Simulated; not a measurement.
**C in [He] 2s2 2p2: an all-electron calculation**

Wanted: eigenvalues, radial structure and energy terms of neutral carbon.

Program: a radial shooting solver on a logarithmic mesh, Libxc functionals. Level of theory: non-relativistic Kohn-Sham, exchange-only B88, spin-polarised, spherical densities, point nucleus; open shells are filled with parallel spins first. These are calculated values, not measurements, unless marked.

## Step 1: Starting point

- element: carbon (Z = 6)
- charge: 0
- electrons: 6
- configuration: [He] 2s2 2p2

Outer shells as boxes (Hund's rule):

C
```
[He] core
2s [↑↓]
2p [↑ ][↑ ][  ]
```

## Step 2: The calculation

Input:

```text
Z 6
configuration [He] 2s2 2p2
relativity non-relativistic
functional b88,
spin polarised
nucleus point
```

What does the calculation give?

**Answer**, as computed:

```
                        quantity                   value
                    total energy       -37.68186 hartree
exchange-correlation share of it                 13.32 %
                            −T/E                  1.0000
          highest occupied level        2p up, -5.546 eV
    most extended occupied level  2p up, <r> = 1.76 bohr
 radius at density 0.001 e/bohr³               3.67 bohr
    maxima of the radial density                       2
         ionisation energy, NIST        11.260 (exp.) eV
```

What this shows: 2 principal shells are occupied and 2 maxima appear in the radial density. The ratio −T/E is 1.0000; for a non-relativistic Coulomb system it is 1 up to the kinetic part of correlation. The top level binds by 5.546 eV, 49 % of the NIST ionisation energy of 11.260 eV; the potential of a semilocal functional falls off too fast, so its top eigenvalue is too shallow. Open shells are spherical and high-spin; term and fine-structure splittings are not resolved.

**Sources of the measured values.**

From NIST: ionisation energy of C 11.2603 eV.

The run behind this took 0.06 s on one thread (processor not recorded).
